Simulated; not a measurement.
# Ionisation energy and size from B²⁺ to Tl²⁺

Aim: how ionisation energy and size change along these elements, and how far this level of theory lands from NIST. Each species and its ion are run in their NIST ground configurations.

Program: a radial shooting solver on a logarithmic mesh, Libxc functionals. Level of theory: scalar-relativistic Kohn-Sham, PBE, spin-polarised, spherical densities, finite nucleus; open shells are filled with parallel spins first. These are calculated values, not measurements, unless marked.

**1. Starting point**

* species: B²⁺, Al²⁺, Ga²⁺, In²⁺, Tl²⁺
* runs: 10, each species and its next ion

**2. B²⁺, [He] 2s1**

Input:

```text
Z 5
configuration [He] 2s1
relativity scalar-relativistic
functional pbe,pbe
spin polarised
nucleus finite rms 2.406 fm
c 137.035999084
```

Started as:

```sh
$ python run_ks.py task.json out
```

All runs below come from this command, one after another.

**3. B³⁺, [He]**

Settings, as their differences from step 2:

```diff
@@ -1,3 +1,3 @@
 Z 5
-configuration [He] 2s1
+configuration [He]
 relativity scalar-relativistic
```

**4. Al²⁺, [Ne] 3s1**

Input:

```text
Z 13
configuration [Ne] 3s1
relativity scalar-relativistic
functional pbe,pbe
spin polarised
nucleus finite rms 3.061 fm
c 137.035999084
```

**5. Al³⁺, [Ne]**

Settings, as their differences from step 4:

```diff
@@ -1,3 +1,3 @@
 Z 13
-configuration [Ne] 3s1
+configuration [Ne]
 relativity scalar-relativistic
```

**6. Ga²⁺, [Ar] 3d10 4s1**

Input:

```text
Z 31
configuration [Ar] 3d10 4s1
relativity scalar-relativistic
functional pbe,pbe
spin polarised
nucleus finite rms 3.9973 fm
c 137.035999084
```

**7. Ga³⁺, [Ar] 3d10**

Settings, as their differences from step 6:

```diff
@@ -1,3 +1,3 @@
 Z 31
-configuration [Ar] 3d10 4s1
+configuration [Ar] 3d10
 relativity scalar-relativistic
```

**8. In²⁺, [Kr] 4d10 5s1**

Input:

```text
Z 49
configuration [Kr] 4d10 5s1
relativity scalar-relativistic
functional pbe,pbe
spin polarised
nucleus finite rms 4.6156 fm
c 137.035999084
```

**9. In³⁺, [Kr] 4d10**

Settings, as their differences from step 8:

```diff
@@ -1,3 +1,3 @@
 Z 49
-configuration [Kr] 4d10 5s1
+configuration [Kr] 4d10
 relativity scalar-relativistic
```

**10. Tl²⁺, [Xe] 4f14 5d10 6s1**

Input:

```text
Z 81
configuration [Xe] 4f14 5d10 6s1
relativity scalar-relativistic
functional pbe,pbe
spin polarised
nucleus finite rms 5.4759 fm
c 137.035999084
```

**11. Tl³⁺, [Xe] 4f14 5d10**

Input:

```text
Z 81
configuration [Xe] 4f14 5d10
relativity scalar-relativistic
functional pbe,pbe
spin polarised
nucleus finite rms 5.4759 fm
c 137.035999084
```

What does the calculation give? Wanted: for each run, species; configuration; Δ-SCF; NIST; −ε(HOMO); its level; widest level; its <r>.

As calculated:

| species | configuration | Δ-SCF (eV) | NIST (eV) | −ε(HOMO) (eV) | its level | widest level | its <r> (bohr) |
| --- | --- | --- | --- | --- | --- | --- | --- |
| B²⁺ | [He] 2s1 | 38.304 | 37.931 (exp.) | 32.666 | 2s | 2s | 1.62 |
| Al²⁺ | [Ne] 3s1 | 28.875 | 28.448 (exp.) | 24.484 | 3s | 3s | 2.19 |
| Ga²⁺ | [Ar] 3d10 4s1 | 31.609 | 30.726 (exp.) | 26.694 | 4s | 4s | 2.07 |
| In²⁺ | [Kr] 4d10 5s1 | 28.574 | 28.044 (exp.) | 24.150 | 5s | 5s | 2.34 |
| Tl²⁺ | [Xe] 4f14 5d10 6s1 | 30.355 | 29.852 (exp.) | 25.791 | 6s | 6s | 2.27 |

**Reading.** Reference values: NIST Atomic Spectra Database (exp. measured, semi-emp. semi-empirical, theory a theoretical value adopted there). By these runs, which need not match the measured order, B²⁺ holds its electron most tightly (38.304 eV) and In²⁺ least (28.574 eV); the widest outer orbital is the 5s of In²⁺. The Δ-SCF values miss the measured or semi-empirical entries by +1.8 % in the signed mean; the largest miss is +2.9 % (Ga²⁺).

**Sources of the measured values.**

From NIST Atomic Spectra Database: ionisation energy of B²⁺ 37.9306 eV; ionisation energy of Al²⁺ 28.4476 eV; ionisation energy of Ga²⁺ 30.7258 eV; ionisation energy of In²⁺ 28.0441 eV; ionisation energy of Tl²⁺ 29.852 eV.

Run times: 10 timed runs behind this took 0.06 to 0.37 s of wall time each (median 0.22 s), on one thread (processor not recorded).
